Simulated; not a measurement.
**MgNi3Te4: further runs on a relaxed guess**

The task, for MgNi3Te4: measure the bulk modulus from energies at several volumes.

Method: DFT PBE, scalar-relativistic, plane waves, PAW.

2 further runs of the same task are left out: 2 that didn't finish. Runs told in other sessions of the task aren't counted.

**1. The starting structure**

It takes space group I-42m (No. 121, tetragonal). The conventional cell has a = 6.009 Å, b = 6.009 Å, c = 11.459 Å, α = 90.00°, β = 90.00°, γ = 90.00°. Mg (site symmetry -42m) is surrounded by 4 Te at 2.84 Å. Ni (site symmetry -4) has 4 Te at 2.49 Å in its first shell of neighbours. Ni (site symmetry -42m) has 4 Te at 2.48 Å in its first shell of neighbours. Around Te (site symmetry m) lie 3 Ni at 2.48 to 2.49 Å and 1 Mg at 2.84 Å.

Structure file:

```xyz
8
Lattice="-3.0043 3.0043 5.7297 3.0043 -3.0043 5.7297 3.0043 3.0043 -5.7297" Properties=species:S:1:pos:R:3 pbc="T T T"
Mg    0.0000    0.0000    0.0000
Ni    0.0000    3.0043    2.8648
Ni    0.0000    0.0000    5.7297
Ni    3.0043    0.0000    2.8648
Te    1.6620    1.6620    1.5926
Te    1.3423   -1.3423    4.1371
Te    1.3423    1.3423    7.3223
Te   -1.3423    1.3423    4.1371
```

The cell was relaxed beforehand at this level, from a generated guess; it is a trial structure. At a tolerance of 0.05 Å it has space group I-42m (No. 121); it has 25.86 Å³/atom, an uncorrected energy of -0.19 eV/atom over the elements and, on its mesh, gap none (metal).

**2. Point at V/V0 = 0.97**

Input file input.yaml:

```yaml
crystal:
  lattice:
    - [-2.9739419254, 2.9739419254, 5.67179824]
    - [2.9739419254, -2.9739419254, 5.67179824]
    - [2.9739419254, 2.9739419254, -5.67179824]
  atoms:
    - { symbol: Mg, position: [0.0, 0.0, 0.0] }
    - { symbol: Ni, position: [0.75, 0.25, 0.5] }
    - { symbol: Ni, position: [0.5, 0.5, 0.0] }
    - { symbol: Ni, position: [0.25, 0.75, 0.5] }
    - { symbol: Te, position: [0.4155820875, 0.4155820875, 0.5532088417] }
    - { symbol: Te, position: [0.1376267543, 0.5844179125, 0.0] }
    - { symbol: Te, position: [0.8623732457, 0.8623732457, 0.4467911583] }
    - { symbol: Te, position: [0.5844179125, 0.1376267543, 0.0] }
basis:
  ecutwfc: 420
kpoints:
  mp_grid: { grid: [10, 10, 10] }
hamiltonian:
  xc: pbe
scf:
  occupations: { method: gaussian, width: 0.1 }
output:
  forces: true
  stress: true
  eigenvalues: true
relax:
  adjacent_minimum: "off"
  f_tol: 0.01
  max_steps: 30
  cell: { stress_tol: 0.1, fix: [volume] }
```

Command:

```bash
> dft run input.yaml --threads 4 --pin off --max-ram 8192MiB --backend cpu --events-out ev --progress --plain --runs-dir out
```

Standard output:

```text
Warning: RAYON_NUM_THREADS=4 ignored (pool sized by the plan → 4); use --threads N
Engine: dft, aarch64-unknown-linux-gnu
Pseudopotentials: kind: paw
Pseudopotential: Mg, paw, valence charge 10, recommended cutoff 420 eV (normal), Mg.paw
Pseudopotential: Ni, paw, valence charge 18, recommended cutoff 420 eV (normal), Ni.paw
Pseudopotential: Te, paw, valence charge 16, recommended cutoff 420 eV (normal), Te.paw
Functional definition: PBE
  parameter kappa = 0.804
  parameter beta = 0.06672455060314922
  exchange = pbe_x(kappa = kappa, mu = beta*pi^2/3)
  correlation = pbe_c(beta = beta)
Crystal: 8 atoms, lattice volume = 200.653 Å³
Basis set: ecut = 420 eV, 3903 PW (Γ), exchange–correlation on 96×96×96 points (8 copies of the dense FFT grid, shifted against one another)
Bands: 77, of which v1, the nominal top of the filled ones, is band 64 counted from 1 (63 counted from 0)
Symmetry: 8 space group operations
Space group: I-42m (ITA 121), of the structure as read, at distance tolerance 5.9e-5 Å
k-points: 102 of 1000 (time reversal used)
Non-local potential: Mg, projectors of the file, l = 0: 3, l = 1: 2, l = 2: 1
Non-local potential: Ni, projectors of the file, l = 0: 3, l = 1: 2, l = 2: 3, l = 3: 1
Non-local potential: Te, projectors of the file, l = 0: 2, l = 1: 2, l = 2: 2, l = 3: 2
PAW form: soft (Blöchl's): semilocal exchange-correlation on the pseudo side does not see the compensation charge
PAW one-centre angular grid: Mg, 110 points (default); XC on 64 Gauss nodes
PAW one-centre angular grid: Ni, 590 points (default); XC on 64 Gauss nodes
PAW one-centre angular grid: Te, 590 points (default); XC on 64 Gauss nodes
Initial density: superposition of atomic densities (neutral atoms: chi_scale 0, normalization atom), corrected by the library's trained network
Initial wavefunctions: pseudopotential atomic-orbital guess
Functional: x = pbe(κ = 0.804, μ = 0.2195149727645171), c = pbe(β = 0.06672455060314922)
SCF iter   1: F=—  HF=-47364.290366 eV  |F-HF|=—  |Δ(HF+E_count)|=         —  Δρ=4.29e-3  dr2=2.94e-2  ethr=1.77e-3  ⟨swp⟩=6.1  Hψ=29507  notcnv=0  defer=253
preconditioner: auto → LDOS  [metal: Δε(μ)=0.007 eV  Ē_g=7.640 eV  σ=0.100 eV  W_gap=0.04  n_scr=60 (ndim 8)  ℏωp=19.6 eV  f_vac=0.082  D(μ)=7.55/eV (n_scr^D=60)  β→1.0]
SCF iter   2: F=—  HF=-47364.286605 eV  |F-HF|=—  |Δ(HF+E_count)|=   3.76e-3  Δρ=1.44e-3  dr2=2.76e-3  ethr=2.30e-5  ⟨swp⟩=2.0  Hψ=14997  notcnv=0  defer=351
SCF iter   3: F=—  HF=-47364.286422 eV  |F-HF|=—  |Δ(HF+E_count)|=   1.83e-4  Δρ=1.56e-3  dr2=3.91e-3  ethr=2.16e-6  ⟨swp⟩=2.0  Hψ=13890  notcnv=0  defer=351
SCF iter   4: F=—  HF=-47364.285900 eV  |F-HF|=—  |Δ(HF+E_count)|=   5.22e-4  Δρ=2.66e-4  dr2=1.49e-4  ethr=2.16e-6  ⟨swp⟩=3.0  Hψ=14189  notcnv=0  defer=351
SCF iter   5: F=—  HF=-47364.285908 eV  |F-HF|=—  |Δ(HF+E_count)|=   8.21e-6  Δρ=3.33e-4  dr2=1.47e-4  ethr=1.16e-7  ⟨swp⟩=2.0  Hψ=13872  notcnv=0  defer=351
SCF iter   6: F=—  HF=-47364.285888 eV  |F-HF|=—  |Δ(HF+E_count)|=   2.05e-5  Δρ=7.64e-5  dr2=8.86e-6  ethr=1.15e-7  ⟨swp⟩=2.0  Hψ=9250  notcnv=0  defer=351
SCF iter   7: F=—  HF=-47364.285902 eV  |F-HF|=—  |Δ(HF+E_count)|=   1.46e-5  Δρ=2.21e-5  dr2=7.70e-7  ethr=6.92e-9  ⟨swp⟩=2.1  Hψ=9313  notcnv=0  defer=351
SCF iter   8: F=—  HF=-47364.285902 eV  |F-HF|=—  |Δ(HF+E_count)|=   4.07e-8  Δρ=1.54e-5  dr2=3.87e-7  ethr=6.01e-10  ⟨swp⟩=2.8  Hψ=13501  notcnv=0  defer=351
SCF iter   9: F=-47364.285902 eV  HF=-47364.285902 eV  |F-HF|=2.46e-8  |Δ(HF+E_count)|=   1.59e-8  Δρ=3.83e-6  dr2=2.80e-8  ethr=7.81e-11  ⟨swp⟩=9.7  Hψ=37643  notcnv=0
SCF 1 converged in 9 iterations: F = -47364.285902 eV  dr2 = 2.80e-8
relax step   1: F+E_penalty+E_count = -47364.28590233 eV  Δ(F+E_penalty+E_count) = +0.000e0 eV  max|allowed force component| = 2.076e-2 eV/Å  Δτ_max = 0.0000 Å  P = +1.911 GPa  Ω = 200.653 Å³  fix = [volume]  reactions: volume +1.911 GPa  (9 SCF iters, dr2 threshold 1.00e-7 eV, accepted)
Initial density: handed on by an earlier stage of this run
Initial wavefunctions: those handed on with the density
iter 1 solved again at ethr=2.14e-7 eV; its pass at ethr=3.10e-3 eV (dr2=2.74e-4 eV) is discarded
SCF iter   1: F=—  HF=-47364.286587 eV  |F-HF|=—  |Δ(HF+E_count)|=         —  Δρ=4.22e-4  dr2=2.46e-4  ethr=2.14e-7  ⟨swp⟩=3.3  Hψ=34129  notcnv=0
preconditioner: auto → LDOS  [metal: Δε(μ)=0.008 eV  Ē_g=7.621 eV  σ=0.100 eV  W_gap=0.05  n_scr=60 (ndim 8)  ℏωp=19.6 eV  f_vac=0.079  D(μ)=7.58/eV (n_scr^D=60)  β→1.0]
SCF iter   2: F=—  HF=-47364.286557 eV  |F-HF|=—  |Δ(HF+E_count)|=   3.04e-5  Δρ=1.98e-4  dr2=6.67e-5  ethr=1.92e-7  ⟨swp⟩=2.1  Hψ=11435  notcnv=0
SCF iter   3: F=—  HF=-47364.286548 eV  |F-HF|=—  |Δ(HF+E_count)|=   8.20e-6  Δρ=7.97e-5  dr2=1.03e-5  ethr=5.21e-8  ⟨swp⟩=2.0  Hψ=13752  notcnv=0
SCF iter   4: F=—  HF=-47364.286563 eV  |F-HF|=—  |Δ(HF+E_count)|=   1.41e-5  Δρ=4.72e-5  dr2=3.30e-6  ethr=8.05e-9  ⟨swp⟩=2.0  Hψ=12811  notcnv=0
SCF iter   5: F=—  HF=-47364.286562 eV  |F-HF|=—  |Δ(HF+E_count)|=   2.80e-7  Δρ=1.60e-5  dr2=5.77e-7  ethr=2.58e-9  ⟨swp⟩=1.0  Hψ=7854  notcnv=0
SCF iter   6: F=—  HF=-47364.286562 eV  |F-HF|=—  |Δ(HF+E_count)|=   6.04e-8  Δρ=9.67e-6  dr2=1.40e-7  ethr=4.51e-10  ⟨swp⟩=2.5  Hψ=12898  notcnv=0
SCF iter   7: F=-47364.286562 eV  HF=-47364.286562 eV  |F-HF|=1.66e-8  |Δ(HF+E_count)|=   9.48e-9  Δρ=3.21e-6  dr2=1.73e-8  ethr=2.10e-11  ⟨swp⟩=4.3  Hψ=31264  notcnv=0
SCF 2 converged in 7 iterations: F = -47364.286562 eV  dr2 = 1.73e-8
relax step   2: F+E_penalty+E_count = -47364.28656219 eV  Δ(F+E_penalty+E_count) = -6.599e-4 eV  max|allowed force component| = 3.740e-3 eV/Å  Δτ_max = 0.0064 Å  P = +1.877 GPa  Ω = 200.653 Å³  energy of the carried Pulay correction = -5.550e-18 eV  fix = [volume]  reactions: volume +1.877 GPa  (7 SCF iters, dr2 threshold 2.69e-8 eV, accepted)
Initial wavefunctions: pseudopotential atomic-orbital guess (no wavefunctions were taken with the density)
iter 1 solved again at ethr=3.35e-7 eV; its pass at ethr=3.10e-3 eV (dr2=4.29e-4 eV) is discarded
SCF iter   1: F=—  HF=-47364.285682 eV  |F-HF|=—  |Δ(HF+E_count)|=         —  Δρ=1.40e-4  dr2=8.55e-7  ethr=3.35e-7  ⟨swp⟩=4.0  Hψ=49985  notcnv=0
preconditioner: auto → LDOS  [metal: Δε(μ)=0.009 eV  Ē_g=7.623 eV  σ=0.100 eV  W_gap=0.05  n_scr=60 (ndim 8)  ℏωp=19.6 eV  f_vac=0.079  D(μ)=7.57/eV (n_scr^D=60)  β→1.0]
SCF iter   2: F=—  HF=-47364.286566 eV  |F-HF|=—  |Δ(HF+E_count)|=   8.84e-4  Δρ=4.86e-6  dr2=5.29e-8  ethr=6.68e-10  ⟨swp⟩=3.2  Hψ=17986  notcnv=0
SCF iter   3: F=—  HF=-47364.286566 eV  |F-HF|=—  |Δ(HF+E_count)|=   1.58e-9  Δρ=5.53e-6  dr2=4.14e-8  ethr=4.13e-11  ⟨swp⟩=2.3  Hψ=12902  notcnv=0
SCF iter   4: F=—  HF=-47364.286566 eV  |F-HF|=—  |Δ(HF+E_count)|=   7.85e-9  Δρ=1.25e-6  dr2=2.99e-9  ethr=3.23e-11  ⟨swp⟩=2.0  Hψ=8832  notcnv=0
SCF iter   5: F=—  HF=-47364.286566 eV  |F-HF|=—  |Δ(HF+E_count)|=   3.15e-9  Δρ=1.11e-6  dr2=1.68e-9  ethr=2.34e-12  ⟨swp⟩=2.0  Hψ=12738  notcnv=0
SCF iter   6: F=-47364.286566 eV  HF=-47364.286566 eV  |F-HF|=1.24e-10  |Δ(HF+E_count)|=  8.22e-10  Δρ=3.09e-7  dr2=1.31e-10  ethr=1.00e-12  ⟨swp⟩=5.1  Hψ=32363  notcnv=0
SCF 3 converged in 6 iterations: F = -47364.286566 eV  dr2 = 1.31e-10
relax step   3: F+E_penalty+E_count = -47364.28656596 eV  Δ(F+E_penalty+E_count) = -3.769e-6 eV  max|allowed force component| = 3.743e-3 eV/Å  Δτ_max = 0.0000 Å  P = +1.877 GPa  Ω = 200.653 Å³  fix = [volume]  reactions: volume +1.877 GPa  stress off target by 5.92e-2 GPa on what of the cell is left free  SCF on the basis re-selected at this cell (its energy is not comparable with the rows above)  (6 SCF iters)
basis re-selected at this cell: Δ(F+E_penalty+E_count) = -3.769e-6 eV, ΔP = -0.000 GPa vs the last step (what re-selecting the basis moved, of the pressure what is left beyond the Pulay correction that the steps carried, after the strain that the cell walked since its last selection, with what the two solves' SCF thresholds leave and, on support functions, any second-order correction that the steps lacked; it is no measure of the basis error at this ecutwfc). This SCF's stress stands 5.92e-2 GPa from its target on what of the cell is left free (relax.cell.stress_tol is 1.00e-1 GPa) and its largest allowed force component is 3.74e-3 eV/Å (relax.f_tol is 1.00e-2 eV/Å): within both
SCF converged after 6 iterations
Free energy (F): -47364.286566 eV
Harris-Foulkes:  -47364.286566 eV  (|F-HF|=1.24e-10)
Internal energy: -47364.248702 eV  (E = F + TS)
E sigma→0 (E₀):  -47364.267634 eV
Entropy (-TS):   -0.037864 eV (-4.733 meV/atom)
Fermi energy:    8.998427 eV
--- Per-component energies (eV) ---
  E_band       = -2685.282469
  E_kinetic    = 1651.013939
  E_local      = -22282.385786  (includes V_loc(G=0)·N_el)
  E_nonlocal   = 779.301096
  E_hartree    = 10550.746821
  E_xc         = -778.115856
  E_vxc        = -779.008681  (∫ρ·V_xc dr)
  E_paw        = -23848.897265  (= ΣΔE_a)
  E_vpaw       = -3155.698938  (= ΣTr[D̂ρ^β])
  E_aug_tail   = 0.000737  (compensation charges beyond the density's cutoff)
  E_ewald      = -13435.912388
  E_smearing   = -0.037864  (= −TS)
  E_closure    = 0.000000  (closes the sum)
  Σ components = -47364.286566   (vs F -47364.286566, Δ=0.00e0)
--- Forces (eV/Å), atoms counted from 1 ---
  atom   1  Mg    -0.00000000     0.00000000     0.00000000
  atom   2  Ni     0.00000000    -0.00000000     0.00000000
  atom   3  Ni     0.00000000     0.00000000     0.00000000
  atom   4  Ni     0.00000000     0.00000000     0.00000000
  atom   5  Te     0.00374337     0.00374337     0.00126782
  atom   6  Te    -0.00374337     0.00374337    -0.00126782
  atom   7  Te    -0.00374337    -0.00374337     0.00126782
  atom   8  Te     0.00374337    -0.00374337    -0.00126782
  max |Σ_I F_I| component: 2.86e-17 eV/Å
--- Stress (GPa, compression-positive) ---
        1.906225      -0.000000      -0.000000
       -0.000000       1.906225      -0.000000
        0.000000      -0.000000       1.817442
  P = ⅓ Tr σ = 1.8766 GPa (18.766 kbar)
--- Band table (eV; the first three rows and the last of 102) ---
  k-point 0: bands = ["-93.9101", "-93.9026", "-93.9026", "-67.0720", "-54.3965", "-54.3723", "-54.3723", "-54.3722", "-54.3722", "-54.2973", "-54.2973", "-54.2221", "-54.2220", "-33.8327", "-33.8256", "-33.8256", "-27.7711", "-27.7705", "-27.7680", "-27.7680", "-27.7641", "-27.7618", "-27.7618", "-27.7618", "-27.7577", "-27.7577", "-27.7543", "-27.7543", "-27.7465", "-27.7454", "-27.7453", "-27.7453", "-27.7449", "-27.7439", "-27.7439", "-27.7433", "-3.3660", "-1.8789", "-1.8789", "-1.8173", "4.0170", "4.3528", "4.7469", "4.9657", "5.3612", "5.7872", "5.7872", "6.0188", "6.0291", "6.0291", "6.5947", "6.5947", "7.3234", "7.3923", "7.3958", "7.4656", "7.4656", "7.5076", "7.5431", "7.7879", "7.9002", "7.9002", "8.0984", "8.2760", "10.5677", "10.5677", "10.6081", "11.7248", "11.7641", "12.3250", "14.1383", "14.1383", "14.5197", "14.8450", "14.8450", "15.3607", "16.0265"]
  k-point 1: bands = ["-93.9101", "-93.9026", "-93.9026", "-67.0720", "-54.3966", "-54.3723", "-54.3723", "-54.3722", "-54.3722", "-54.2973", "-54.2973", "-54.2221", "-54.2220", "-33.8327", "-33.8256", "-33.8256", "-27.7710", "-27.7704", "-27.7680", "-27.7680", "-27.7641", "-27.7619", "-27.7619", "-27.7617", "-27.7577", "-27.7576", "-27.7545", "-27.7544", "-27.7464", "-27.7454", "-27.7453", "-27.7451", "-27.7449", "-27.7440", "-27.7440", "-27.7434", "-3.3137", "-1.9290", "-1.9173", "-1.8105", "4.0613", "4.3441", "4.7101", "4.9855", "5.3513", "5.7629", "5.8306", "5.9734", "6.0231", "6.0758", "6.4375", "6.5590", "7.3349", "7.3831", "7.4029", "7.4870", "7.5531", "7.5537", "7.6146", "7.7754", "7.9054", "7.9159", "8.1594", "8.4332", "10.0539", "10.4318", "10.5201", "11.8521", "12.1837", "12.7019", "14.0203", "14.1567", "14.7038", "14.8067", "14.8591", "15.1495", "15.4550"]
  k-point 2: bands = ["-93.9101", "-93.9026", "-93.9026", "-67.0720", "-54.3965", "-54.3723", "-54.3722", "-54.3722", "-54.3722", "-54.2973", "-54.2973", "-54.2221", "-54.2220", "-33.8327", "-33.8256", "-33.8256", "-27.7709", "-27.7701", "-27.7682", "-27.7682", "-27.7639", "-27.7622", "-27.7620", "-27.7615", "-27.7576", "-27.7574", "-27.7548", "-27.7546", "-27.7462", "-27.7454", "-27.7452", "-27.7449", "-27.7449", "-27.7441", "-27.7440", "-27.7436", "-3.1625", "-2.0311", "-2.0140", "-1.8321", "4.1136", "4.2472", "4.5836", "5.1559", "5.4643", "5.6368", "5.7837", "5.9088", "6.0042", "6.0529", "6.3742", "6.4977", "7.3184", "7.3740", "7.4447", "7.5296", "7.5681", "7.5912", "7.8812", "7.8872", "7.9715", "8.0874", "8.3008", "8.8301", "9.3446", "9.9268", "10.3719", "12.0602", "12.8591", "13.4458", "13.9808", "14.1906", "14.5824", "14.7353", "14.8355", "14.9146", "15.2985"]
  k-point 101: bands = ["-93.9101", "-93.9026", "-93.9026", "-67.0720", "-54.3966", "-54.3723", "-54.3723", "-54.3722", "-54.3722", "-54.2973", "-54.2973", "-54.2221", "-54.2220", "-33.8327", "-33.8256", "-33.8256", "-27.7725", "-27.7695", "-27.7678", "-27.7678", "-27.7657", "-27.7617", "-27.7617", "-27.7602", "-27.7589", "-27.7562", "-27.7545", "-27.7545", "-27.7463", "-27.7456", "-27.7456", "-27.7451", "-27.7450", "-27.7436", "-27.7436", "-27.7436", "-2.9078", "-2.4718", "-1.8959", "-1.8959", "3.8541", "3.8769", "4.9268", "5.2467", "5.8023", "5.8023", "6.0573", "6.0573", "6.0788", "6.6454", "6.8437", "6.8437", "7.3304", "7.3895", "7.4697", "7.5027", "7.5027", "7.5258", "7.6147", "7.6593", "8.3094", "8.6028", "8.6537", "8.6537", "8.9750", "9.3127", "9.3127", "12.0565", "12.0565", "12.1546", "12.4307", "12.8622", "13.0246", "13.7353", "13.7501", "16.5011", "16.5011"]
--- Relaxed structure (2 steps of the walk, 2 accepted, 1 SCFs on fresh bases) ---
  F+E_penalty+E_count = -47364.28656596 eV   max|allowed force component| = 3.743e-3 eV/Å   (the final SCF, on the basis selected at the relaxed cell)
  cell:  # Å, volume = 200.6530 Å³
    - [-2.9771196748163327, 2.9771196748163327, 5.659696654287003]
    - [2.9771196748163327, -2.9771196748163327, 5.659696654287003]
    - [2.9771196748163327, 2.9771196748163327, -5.659696654287003]
  atoms:
    - { symbol: Mg, position: [-4.778917226106656e-21, 3.167781931018834e-20, 3.6456736536294995e-20] }
    - { symbol: Ni, position: [0.75, 0.24999999999999997, 0.5] }
    - { symbol: Ni, position: [0.49999999999999994, 0.49999999999999994, 3.64567365362947e-20] }
    - { symbol: Ni, position: [0.24999999999999997, 0.75, 0.5] }
    - { symbol: Te, position: [0.41464180930642114, 0.41464180930642114, 0.5518591072952159] }
    - { symbol: Te, position: [0.13721729798879467, 0.5853581906935788, 0.0] }
    - { symbol: Te, position: [0.8627827020112052, 0.8627827020112052, 0.4481408927047841] }
    - { symbol: Te, position: [0.5853581906935788, 0.13721729798879467, 0.0] }
```

Run time: 2.8 min. Hardware: 4 threads of Arm Neoverse V1, shared host; peak memory 1.4 GiB.

Step by step:

```
step  energy from step 1 (eV/cell)  largest force component (eV/Å)  pressure (GPa)  volume (Å³)
   1                        0.0000                          0.0208            1.91       200.65
   2                       -0.0007                          0.0037            1.88       200.65
   3                       -0.0007                          0.0037            1.88       200.65
```

Step 1 is the start. Step 3 repeats the geometry before it on a plane-wave basis chosen anew for that cell, so its energy need not be comparable with the rows above.

Lengths and angles in the start's conventional setting:

|  | before | after | change |
| --- | --- | --- | --- |
| a (Å) | 5.948 | 5.954 | +0.1 % |
| b (Å) | 5.948 | 5.954 | +0.1 % |
| c (Å) | 11.344 | 11.319 | -0.2 % |
| volume (Å³/atom) | 25.08 | 25.08 | 0.0 % |
| shortest distance (Å) | 2.453 | 2.455 | +0.1 % |
| space group (0.01 Å) | I-42m | I-42m | same |

Forces and stress were held to the start's 8 operations: a distortion of lower symmetry was not tested.

(Part 1 of 4 ends here.)
